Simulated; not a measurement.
# Zr3N2: lattice vibrations and screening, part 3 of 4

The task, for Zr3N2: relax the cell, tighten the relaxation for response calculations, compute the phonons at Γ and, if it has a gap, its response to an electric field and read the electric field gradients at the nuclei.

DFT LDA, scalar-relativistic, plane waves, PAW.

### Step 5. Relaxing to 0.001 eV/Å, with the smearing for a metal

Response functions are second derivatives at a minimum, so forces and stress are first brought close to zero on the mesh and occupations that the response runs use.

The input, input.yaml:

```yaml
crystal:
  lattice:
    - [2.7812593198, 1.605760817, 5.1592639567]
    - [-2.7812593198, 1.605760817, 5.1592639567]
    - [0.0, -3.211521634, 5.1592639567]
  atoms:
    - { symbol: Zr, position: [0.4248973949, 0.0751026051, 0.75] }
    - { symbol: Zr, position: [0.0751026051, 0.75, 0.4248973949] }
    - { symbol: Zr, position: [0.75, 0.4248973949, 0.0751026051] }
    - { symbol: Zr, position: [0.25, 0.5751026051, 0.9248973949] }
    - { symbol: Zr, position: [0.9248973949, 0.25, 0.5751026051] }
    - { symbol: Zr, position: [0.5751026051, 0.9248973949, 0.25] }
    - { symbol: "N", position: [0.3386776272, 0.3386776272, 0.3386776272] }
    - { symbol: "N", position: [0.1613223728, 0.1613223728, 0.1613223728] }
    - { symbol: "N", position: [0.8386776272, 0.8386776272, 0.8386776272] }
    - { symbol: "N", position: [0.6613223728, 0.6613223728, 0.6613223728] }
basis:
  ecutwfc: 420
kpoints:
  mp_grid: { grid: [12, 12, 12] }
hamiltonian:
  xc: lda
scf:
  occupations: { method: fermi_dirac, width: 0.15 }
output:
  forces: true
  stress: true
  eigenvalues: true
relax:
  adjacent_minimum: "off"
  f_tol: 0.001
  max_steps: 60
  cell: { stress_tol: 0.01 }
```

Started as:

```bash
> dft run input.yaml --threads 4 --pin off --max-ram 12288MiB --backend cpu --events-out ev --progress --plain --runs-dir out
```

Standard output:

```text
Warning: RAYON_NUM_THREADS=4 ignored (pool sized by the plan → 4); use --threads N
band count auto-derived: 58 (N_el = 92.0; filled up to band 46; 56 by the electrons, moments and atoms)
Engine: dft, x86_64-unknown-linux-gnu
Pseudopotentials: kind: paw
Pseudopotential: Zr, paw, valence charge 12, recommended cutoff 420 eV (normal), Zr.paw
Pseudopotential: N, paw, valence charge 5, recommended cutoff 420 eV (normal), N.paw
Functional definition: SPW92
  exchange = slater_x
  correlation = pw_c
Crystal: 10 atoms, lattice volume = 138.249 Å³
Basis set: ecut = 420 eV, 2699 PW (Γ)
Bands: 58, of which v1, the nominal top of the filled ones, is band 46 counted from 1 (45 counted from 0)
Symmetry: 12 space group operations
Space group: R-3c (ITA 167), of the structure as read, at distance tolerance 5.2e-5 Å
k-points: 189 of 1728
Non-local potential: Zr, projectors of the file, l = 0: 3, l = 1: 2, l = 2: 2, l = 3: 2
Non-local potential: N, projectors of the file, l = 0: 2, l = 1: 2, l = 2: 1
PAW form: soft (Blöchl's): semilocal exchange-correlation on the pseudo side does not see the compensation charge
PAW frozen core: Zr, regenerated for the run's functional, and the local potential with it (the file was generated under x = pbe(κ = 0.804, μ = 0.2195149727645171), c = pbe(β = 0.06672455060314922))
PAW frozen core: N, regenerated for the run's functional, and the local potential with it (the file was generated under x = pbe(κ = 0.804, μ = 0.2195149727645171), c = pbe(β = 0.06672455060314922))
PAW one-centre angular grid: Zr, 590 points (default); XC on 64 Gauss nodes
PAW one-centre angular grid: N, 110 points (default); XC on 64 Gauss nodes
Initial density: superposition of atomic densities (neutral atoms: chi_scale 0, normalization atom), corrected by the library's trained network
Initial wavefunctions: pseudopotential atomic-orbital guess
Functional: x = slater, c = lda
SCF iter   1: F=—  HF=-25976.796885 eV  |F-HF|=—  |Δ(HF+E_count)|=         —  Δρ=6.55e-3  dr2=1.92e-2  ethr=1.77e-3  ⟨swp⟩=5.1  Hψ=42043  notcnv=0
preconditioner: auto → Kerker (q_TF=auto, 2.549 Å⁻¹)  [metal: Δε(μ)=0.002 eV  Ē_g=17.445 eV  σ=0.150 eV  W_gap=0.00  n_scr=34 (ndim 8)  ℏωp=28.2 eV  f_vac=0.000  D(μ)=4.36/eV (n_scr^D=26)]
SCF iter   2: F=—  HF=-25976.792995 eV  |F-HF|=—  |Δ(HF+E_count)|=   3.89e-3  Δρ=3.69e-3  dr2=6.73e-3  ethr=2.09e-5  ⟨swp⟩=1.9  Hψ=15877  notcnv=0
SCF iter   3: F=—  HF=-25976.792308 eV  |F-HF|=—  |Δ(HF+E_count)|=   6.88e-4  Δρ=6.63e-4  dr2=6.41e-4  ethr=7.31e-6  ⟨swp⟩=2.5  Hψ=18617  notcnv=0
SCF iter   4: F=—  HF=-25976.792192 eV  |F-HF|=—  |Δ(HF+E_count)|=   1.16e-4  Δρ=2.28e-4  dr2=6.50e-5  ethr=6.97e-7  ⟨swp⟩=2.0  Hψ=14112  notcnv=0
SCF iter   5: F=—  HF=-25976.792418 eV  |F-HF|=—  |Δ(HF+E_count)|=   2.26e-4  Δρ=4.85e-5  dr2=1.98e-6  ethr=7.07e-8  ⟨swp⟩=2.0  Hψ=14127  notcnv=0
SCF iter   6: F=—  HF=-25976.792417 eV  |F-HF|=—  |Δ(HF+E_count)|=   4.52e-7  Δρ=1.00e-5  dr2=1.01e-7  ethr=2.15e-9  ⟨swp⟩=2.0  Hψ=14561  notcnv=0
SCF iter   7: F=-25976.792417 eV  HF=-25976.792417 eV  |F-HF|=2.56e-9  |Δ(HF+E_count)|=   1.78e-8  Δρ=1.92e-6  dr2=6.38e-9  ethr=1.09e-10  ⟨swp⟩=5.9  Hψ=33645  notcnv=0
SCF 1 converged in 7 iterations: F = -25976.792417 eV  dr2 = 6.38e-9
relax step   1: F+E_penalty+E_count = -25976.79241731 eV  Δ(F+E_penalty+E_count) = +0.000e0 eV  max|allowed force component| = 1.746e-2 eV/Å  Δτ_max = 0.0000 Å  P = +0.138 GPa  Ω = 138.249 Å³  (7 SCF iters, dr2 threshold 1.00e-7 eV, accepted)
Crystal: 10 atoms, lattice volume = 138.375 Å³
Initial density: handed on by an earlier stage of this run
Initial wavefunctions: those handed on with the density
iter 1 solved again at ethr=1.42e-7 eV; its pass at ethr=3.10e-3 eV (dr2=1.31e-4 eV) is discarded
SCF iter   1: F=—  HF=-25976.791899 eV  |F-HF|=—  |Δ(HF+E_count)|=         —  Δρ=3.12e-4  dr2=1.36e-4  ethr=1.42e-7  ⟨swp⟩=3.0  Hψ=48350  notcnv=0
preconditioner: auto → Kerker (q_TF=auto, 2.549 Å⁻¹)  [metal: Δε(μ)=0.002 eV  Ē_g=17.438 eV  σ=0.150 eV  W_gap=0.00  n_scr=34 (ndim 8)  ℏωp=28.2 eV  f_vac=0.000  D(μ)=4.38/eV (n_scr^D=26)]
SCF iter   2: F=—  HF=-25976.791869 eV  |F-HF|=—  |Δ(HF+E_count)|=   3.02e-5  Δρ=1.69e-4  dr2=4.55e-5  ethr=1.42e-7  ⟨swp⟩=2.2  Hψ=14620  notcnv=0
SCF iter   3: F=—  HF=-25976.791855 eV  |F-HF|=—  |Δ(HF+E_count)|=   1.43e-5  Δρ=7.19e-5  dr2=9.22e-6  ethr=4.95e-8  ⟨swp⟩=2.0  Hψ=14581  notcnv=0
SCF iter   4: F=—  HF=-25976.791852 eV  |F-HF|=—  |Δ(HF+E_count)|=   2.37e-6  Δρ=1.72e-5  dr2=4.22e-7  ethr=1.00e-8  ⟨swp⟩=2.0  Hψ=14905  notcnv=0
SCF iter   5: F=-25976.791852 eV  HF=-25976.791852 eV  |F-HF|=5.92e-9  |Δ(HF+E_count)|=   1.26e-7  Δρ=2.83e-6  dr2=1.22e-8  ethr=2.40e-10  ⟨swp⟩=5.7  Hψ=36342  notcnv=0
SCF 2 converged in 5 iterations: F = -25976.791852 eV  dr2 = 1.22e-8
relax step   2: F+E_penalty+E_count = -25976.79185201 eV  Δ(F+E_penalty+E_count) = +5.653e-4 eV  max|allowed force component| = 1.433e-2 eV/Å  Δτ_max = 0.0012 Å  P = -0.099 GPa  Ω = 138.375 Å³  energy of the carried Pulay correction = -2.664e-4 eV  (5 SCF iters, dr2 threshold 2.21e-7 eV, rejected (line search))
Crystal: 10 atoms, lattice volume = 138.322 Å³
iter 1 solved again at ethr=5.42e-8 eV; its pass at ethr=3.10e-3 eV (dr2=4.99e-5 eV) is discarded
SCF iter   1: F=—  HF=-25976.792167 eV  |F-HF|=—  |Δ(HF+E_count)|=         —  Δρ=2.05e-4  dr2=5.42e-5  ethr=5.42e-8  ⟨swp⟩=3.0  Hψ=48889  notcnv=0
preconditioner: auto → Kerker (q_TF=auto, 2.549 Å⁻¹)  [metal: Δε(μ)=0.004 eV  Ē_g=17.439 eV  σ=0.150 eV  W_gap=0.01  n_scr=34 (ndim 8)  ℏωp=28.2 eV  f_vac=0.000  D(μ)=4.37/eV (n_scr^D=26)]
SCF iter   2: F=—  HF=-25976.792148 eV  |F-HF|=—  |Δ(HF+E_count)|=   1.87e-5  Δρ=1.17e-4  dr2=2.01e-5  ethr=5.42e-8  ⟨swp⟩=1.0  Hψ=10962  notcnv=0
SCF iter   3: F=—  HF=-25976.792144 eV  |F-HF|=—  |Δ(HF+E_count)|=   4.82e-6  Δρ=4.10e-5  dr2=2.75e-6  ethr=2.19e-8  ⟨swp⟩=2.0  Hψ=14439  notcnv=0
SCF iter   4: F=—  HF=-25976.792387 eV  |F-HF|=—  |Δ(HF+E_count)|=   2.44e-4  Δρ=1.21e-5  dr2=1.98e-7  ethr=2.99e-9  ⟨swp⟩=2.0  Hψ=14327  notcnv=0
SCF iter   5: F=—  HF=-25976.792387 eV  |F-HF|=—  |Δ(HF+E_count)|=   5.50e-8  Δρ=2.57e-6  dr2=8.12e-9  ethr=2.15e-10  ⟨swp⟩=2.0  Hψ=14150  notcnv=0
SCF iter   6: F=—  HF=-25976.792387 eV  |F-HF|=—  |Δ(HF+E_count)|=   2.22e-9  Δρ=5.32e-7  dr2=6.26e-10  ethr=8.83e-12  ⟨swp⟩=2.0  Hψ=15163  notcnv=0
SCF iter   7: F=—  HF=-25976.792387 eV  |F-HF|=—  |Δ(HF+E_count)|=  1.75e-10  Δρ=9.28e-8  dr2=1.41e-11  ethr=1.00e-12  ⟨swp⟩=2.0  Hψ=14697  notcnv=0
SCF iter   8: F=-25976.792387 eV  HF=-25976.792387 eV  |F-HF|=7.28e-12  |Δ(HF+E_count)|=  1.46e-11  Δρ=1.97e-8  dr2=5.98e-13  ethr=1.00e-12  ⟨swp⟩=5.2  Hψ=41396  notcnv=0
SCF 3 converged in 8 iterations: F = -25976.792387 eV  dr2 = 5.98e-13
relax step   3: F+E_penalty+E_count = -25976.79238726 eV  Δ(F+E_penalty+E_count) = +3.005e-5 eV  max|allowed force component| = 7.077e-3 eV/Å  Δτ_max = 0.0005 Å  P = +0.004 GPa  Ω = 138.322 Å³  energy of the carried Pulay correction = -1.555e-4 eV  (8 SCF iters, accepted)
Crystal: 10 atoms, lattice volume = 138.320 Å³
iter 1 solved again at ethr=2.06e-9 eV; its pass at ethr=3.10e-3 eV (dr2=1.90e-6 eV) is discarded
SCF iter   1: F=—  HF=-25976.792400 eV  |F-HF|=—  |Δ(HF+E_count)|=         —  Δρ=3.63e-5  dr2=1.97e-6  ethr=2.06e-9  ⟨swp⟩=3.0  Hψ=49937  notcnv=0
SCF iter   2: F=—  HF=-25976.792399 eV  |F-HF|=—  |Δ(HF+E_count)|=   3.93e-7  Δρ=2.12e-5  dr2=7.32e-7  ethr=2.06e-9  ⟨swp⟩=1.0  Hψ=10970  notcnv=0
SCF iter   3: F=—  HF=-25976.792399 eV  |F-HF|=—  |Δ(HF+E_count)|=   2.27e-7  Δρ=8.28e-6  dr2=1.09e-7  ethr=7.96e-10  ⟨swp⟩=2.0  Hψ=14868  notcnv=0
SCF iter   4: F=—  HF=-25976.792399 eV  |F-HF|=—  |Δ(HF+E_count)|=   2.53e-8  Δρ=1.83e-6  dr2=3.49e-9  ethr=1.18e-10  ⟨swp⟩=2.0  Hψ=14571  notcnv=0
SCF iter   5: F=-25976.792399 eV  HF=-25976.792399 eV  |F-HF|=6.91e-11  |Δ(HF+E_count)|=  7.64e-10  Δρ=3.37e-7  dr2=1.20e-10  ethr=3.40e-12  ⟨swp⟩=4.0  Hψ=31702  notcnv=0
SCF 4 converged in 5 iterations: F = -25976.792399 eV  dr2 = 1.20e-10
relax step   4: F+E_penalty+E_count = -25976.79239917 eV  Δ(F+E_penalty+E_count) = -1.191e-5 eV  max|allowed force component| = 7.577e-4 eV/Å  Δτ_max = 0.0005 Å  P = +0.005 GPa  Ω = 138.320 Å³  energy of the carried Pulay correction = -1.511e-4 eV  (5 SCF iters, dr2 threshold 3.13e-9 eV, accepted)
Initial wavefunctions: pseudopotential atomic-orbital guess (no wavefunctions were taken with the density)
iter 1 solved again at ethr=3.14e-8 eV; its pass at ethr=3.10e-3 eV (dr2=2.89e-5 eV) is discarded
SCF iter   1: F=—  HF=-25976.792322 eV  |F-HF|=—  |Δ(HF+E_count)|=         —  Δρ=3.93e-6  dr2=3.57e-9  ethr=3.14e-8  ⟨swp⟩=3.1  Hψ=73303  notcnv=0
SCF iter   2: F=—  HF=-25976.792562 eV  |F-HF|=—  |Δ(HF+E_count)|=   2.41e-4  Δρ=1.99e-6  dr2=7.98e-10  ethr=3.88e-12  ⟨swp⟩=2.9  Hψ=21206  notcnv=0
SCF iter   3: F=—  HF=-25976.792562 eV  |F-HF|=—  |Δ(HF+E_count)|=  5.13e-10  Δρ=8.85e-7  dr2=1.31e-10  ethr=1.00e-12  ⟨swp⟩=1.2  Hψ=11069  notcnv=0
SCF iter   4: F=-25976.792562 eV  HF=-25976.792562 eV  |F-HF|=0.00e0  |Δ(HF+E_count)|=  1.46e-10  Δρ=2.91e-8  dr2=1.14e-12  ethr=1.00e-12  ⟨swp⟩=6.6  Hψ=49179  notcnv=0
SCF 5 converged in 4 iterations: F = -25976.792562 eV  dr2 = 1.14e-12
relax step   5: F+E_penalty+E_count = -25976.79256247 eV  Δ(F+E_penalty+E_count) = -1.633e-4 eV  max|allowed force component| = 7.469e-4 eV/Å  Δτ_max = 0.0000 Å  P = +0.006 GPa  Ω = 138.320 Å³  stress off target by 6.88e-3 GPa  SCF on the basis re-selected at this cell (its energy is not comparable with the rows above)  (4 SCF iters)
basis re-selected at this cell: Δ(F+E_penalty+E_count) = -1.633e-4 eV, ΔP = +0.002 GPa vs the last step (what re-selecting the basis moved, of the pressure what is left beyond the Pulay correction that the steps carried, after the strain that the cell walked since its last selection, with what the two solves' SCF thresholds leave and, on support functions, any second-order correction that the steps lacked; it is no measure of the basis error at this ecutwfc). This SCF's stress stands 6.88e-3 GPa from its target on what of the cell is left free (relax.cell.stress_tol is 1.00e-2 GPa) and its largest allowed force component is 7.47e-4 eV/Å (relax.f_tol is 1.00e-3 eV/Å): within both
SCF converged after 4 iterations
Free energy (F): -25976.792562 eV
Harris-Foulkes:  -25976.792562 eV  (|F-HF|=0.00e0)
Internal energy: -25976.456591 eV  (E = F + TS)
E sigma→0 (E₀):  -25976.624577 eV
Entropy (-TS):   -0.335971 eV (-33.597 meV/atom)
Fermi energy:    16.156661 eV
--- Per-component energies (eV) ---
  E_band       = -285.988765
  E_kinetic    = 2548.486097
  E_local      = -3902.066642  (includes V_loc(G=0)·N_el)
  E_nonlocal   = 684.278753
  E_hartree    = 1213.344999
  E_xc         = -1213.727169
  E_vxc        = -1464.647835  (∫ρ·V_xc dr)
  E_paw        = -17565.315356  (= ΣΔE_a)
  E_vpaw       = -578.729661  (= ΣTr[D̂ρ^β])
  E_aug_tail   = 0.000498  (compensation charges beyond the density's cutoff)
  E_ewald      = -7744.000352
  E_core_change = 2.542582  (= ΣΔE_core)
  E_smearing   = -0.335971  (= −TS)
  E_closure    = 0.000000  (closes the sum)
  Σ components = -25976.792562   (vs F -25976.792562, Δ=0.00e0)
--- Forces (eV/Å), atoms counted from 1 ---
  atom   1  Zr     0.00074694    -0.00000000    -0.00000000
  atom   2  Zr    -0.00037347    -0.00064687     0.00000000
  atom   3  Zr    -0.00037347     0.00064687    -0.00000000
  atom   4  Zr     0.00037347    -0.00064687     0.00000000
  atom   5  Zr     0.00037347     0.00064687    -0.00000000
  atom   6  Zr    -0.00074694     0.00000000     0.00000000
  atom   7  N      0.00000000     0.00000000    -0.00057268
  atom   8  N      0.00000000    -0.00000000     0.00057268
  atom   9  N     -0.00000000     0.00000000    -0.00057268
  atom  10  N     -0.00000000    -0.00000000     0.00057268
  max |Σ_I F_I| component: 1.18e-17 eV/Å
--- Stress (GPa, compression-positive) ---
        0.006121      -0.000000      -0.000000
       -0.000000       0.006121       0.000000
       -0.000000       0.000000       0.006877
  P = ⅓ Tr σ = 0.0064 GPa (0.064 kbar)
--- Band table (eV; the first three rows and the last of 189) ---
  k-point 0: bands = ["-32.2996", "-32.1217", "-32.0962", "-32.0962", "-32.0840", "-32.0840", "-11.2684", "-10.9850", "-10.8222", "-10.8222", "-10.6738", "-10.6738", "-10.6136", "-10.5261", "-10.4609", "-10.1071", "-10.1071", "-10.1019", "-10.1019", "-10.0070", "-10.0070", "-9.8946", "-9.8946", "-9.8822", "0.8688", "1.8453", "2.2825", "2.8861", "9.5939", "10.0750", "10.0750", "11.0101", "11.0101", "11.4318", "12.4257", "12.4491", "12.4491", "12.7397", "12.7397", "12.9199", "13.3477", "15.7971", "15.7971", "16.1696", "16.2392", "16.2392", "16.6609", "16.9296", "16.9296", "16.9789", "17.3984", "17.3984", "18.0177", "18.0177", "19.3389", "19.3389", "19.8000", "20.0002"]
  k-point 1: bands = ["-32.2961", "-32.1208", "-32.0997", "-32.0977", "-32.0845", "-32.0832", "-11.2572", "-11.0132", "-10.8411", "-10.7816", "-10.7265", "-10.6821", "-10.5525", "-10.4927", "-10.4334", "-10.1492", "-10.1126", "-10.0974", "-10.0777", "-10.0237", "-10.0131", "-9.9167", "-9.8959", "-9.8863", "0.9059", "1.8493", "2.2655", "2.8558", "9.6475", "10.1035", "10.1163", "10.9730", "11.0345", "11.4189", "12.3393", "12.3912", "12.4214", "12.7304", "12.7511", "12.8726", "13.4599", "15.6608", "15.7360", "15.9330", "16.1228", "16.4573", "16.6207", "16.7915", "16.9454", "16.9721", "17.4993", "17.7846", "18.0300", "18.0872", "19.2459", "19.2726", "19.8821", "20.2190"]
  k-point 2: bands = ["-32.2856", "-32.1194", "-32.1082", "-32.1006", "-32.0866", "-32.0820", "-11.2244", "-11.0546", "-10.8883", "-10.7819", "-10.7406", "-10.6439", "-10.4649", "-10.4213", "-10.3755", "-10.2022", "-10.1292", "-10.1004", "-10.0761", "-10.0514", "-10.0399", "-9.9682", "-9.9033", "-9.8966", "1.0122", "1.8627", "2.2164", "2.7684", "9.8001", "10.1853", "10.2300", "10.9016", "11.1067", "11.3656", "12.1382", "12.2499", "12.3495", "12.6896", "12.7294", "12.7823", "13.6963", "15.3986", "15.5567", "15.7282", "15.9565", "16.0898", "16.7491", "16.9443", "17.0082", "17.0323", "17.7009", "18.1977", "18.2192", "18.3199", "19.1712", "19.1933", "20.0965", "20.5349"]
  k-point 188: bands = ["-32.2116", "-32.2116", "-32.0902", "-32.0902", "-32.0902", "-32.0902", "-10.9531", "-10.9531", "-10.6376", "-10.6376", "-10.6376", "-10.6376", "-10.6045", "-10.6045", "-10.3412", "-10.3412", "-10.2218", "-10.2218", "-10.2218", "-10.2218", "-9.9546", "-9.9546", "-9.9546", "-9.9546", "1.7361", "1.7361", "2.1637", "2.1637", "10.8083", "10.8083", "10.9456", "10.9456", "10.9456", "10.9456", "11.9879", "11.9879", "11.9879", "11.9879", "12.0136", "12.0136", "15.0447", "15.0447", "15.5383", "15.5383", "15.5383", "15.5383", "17.0775", "17.0775", "18.1501", "18.1501", "18.1501", "18.1501", "19.7955", "19.7955", "19.7955", "19.7955", "20.1574", "20.1574"]
--- Relaxed structure (4 steps of the walk, 3 accepted, 1 SCFs on fresh bases) ---
  F+E_penalty+E_count = -25976.79256247 eV   max|allowed force component| = 7.469e-4 eV/Å   (the final SCF, on the basis selected at the relaxed cell)
  cell:  # Å, volume = 138.3202 Å³
    - [2.7809832596565895, 1.6056014335745745, 5.162952212215896]
    - [-2.7809832596565895, 1.6056014335745745, 5.162952212215896]
    - [-5.980885107054115e-35, -3.211202867149149, 5.162952212215896]
  atoms:
    - { symbol: Zr, position: [0.4247852442596176, 0.07521475574038206, 0.7499999999999998] }
    - { symbol: Zr, position: [0.07521475574038211, 0.7499999999999998, 0.4247852442596176] }
    - { symbol: Zr, position: [0.7499999999999998, 0.4247852442596176, 0.07521475574038206] }
    - { symbol: Zr, position: [0.2499999999999999, 0.575214755740382, 0.9247852442596176] }
    - { symbol: Zr, position: [0.9247852442596176, 0.24999999999999983, 0.575214755740382] }
    - { symbol: Zr, position: [0.575214755740382, 0.9247852442596176, 0.24999999999999983] }
    - { symbol: N, position: [0.33871039725313234, 0.33871039725313234, 0.33871039725313234] }
    - { symbol: N, position: [0.16128960274686743, 0.16128960274686743, 0.16128960274686743] }
    - { symbol: N, position: [0.8387103972531323, 0.8387103972531323, 0.8387103972531323] }
    - { symbol: N, position: [0.6612896027468671, 0.6612896027468671, 0.6612896027468671] }
```

It took 86 s on 4 threads of Oxide Virtual Turin-like (Zen 5), shared host; peak memory 1.4 GiB.

Step by step:

```csv
step,E - E(step 1) (eV/cell),largest force component (eV/Å),pressure (GPa),volume (Å³)
1,0.0000,0.0175,0.14,138.25
2,0.0006,0.0143,-0.10,138.37
3,0.0000,0.0071,0.00,138.32
4,0.0000,0.0008,0.00,138.32
5,-0.0001,0.0007,0.01,138.32
```

Step 1 is the start. Step 5 repeats the geometry before it on a plane-wave basis chosen anew for that cell, so its energy need not be comparable with the rows above. Step 2 was tried and not accepted.

Lengths and angles in the start's conventional setting:

|  | before | after | change |
| --- | --- | --- | --- |
| a (Å) | 5.563 | 5.562 | 0.0 % |
| b (Å) | 5.563 | 5.562 | 0.0 % |
| c (Å) | 15.478 | 15.489 | +0.1 % |
| volume (Å³/atom) | 13.82 | 13.83 | +0.1 % |
| shortest distance (Å) | 2.232 | 2.232 | 0.0 % |
| space group (0.01 Å) | R-3c | R-3c | same |

The run keeps the 12 symmetry operations of the start, so it could not have lowered the symmetry.

(Part 3 of 4 ends here.)
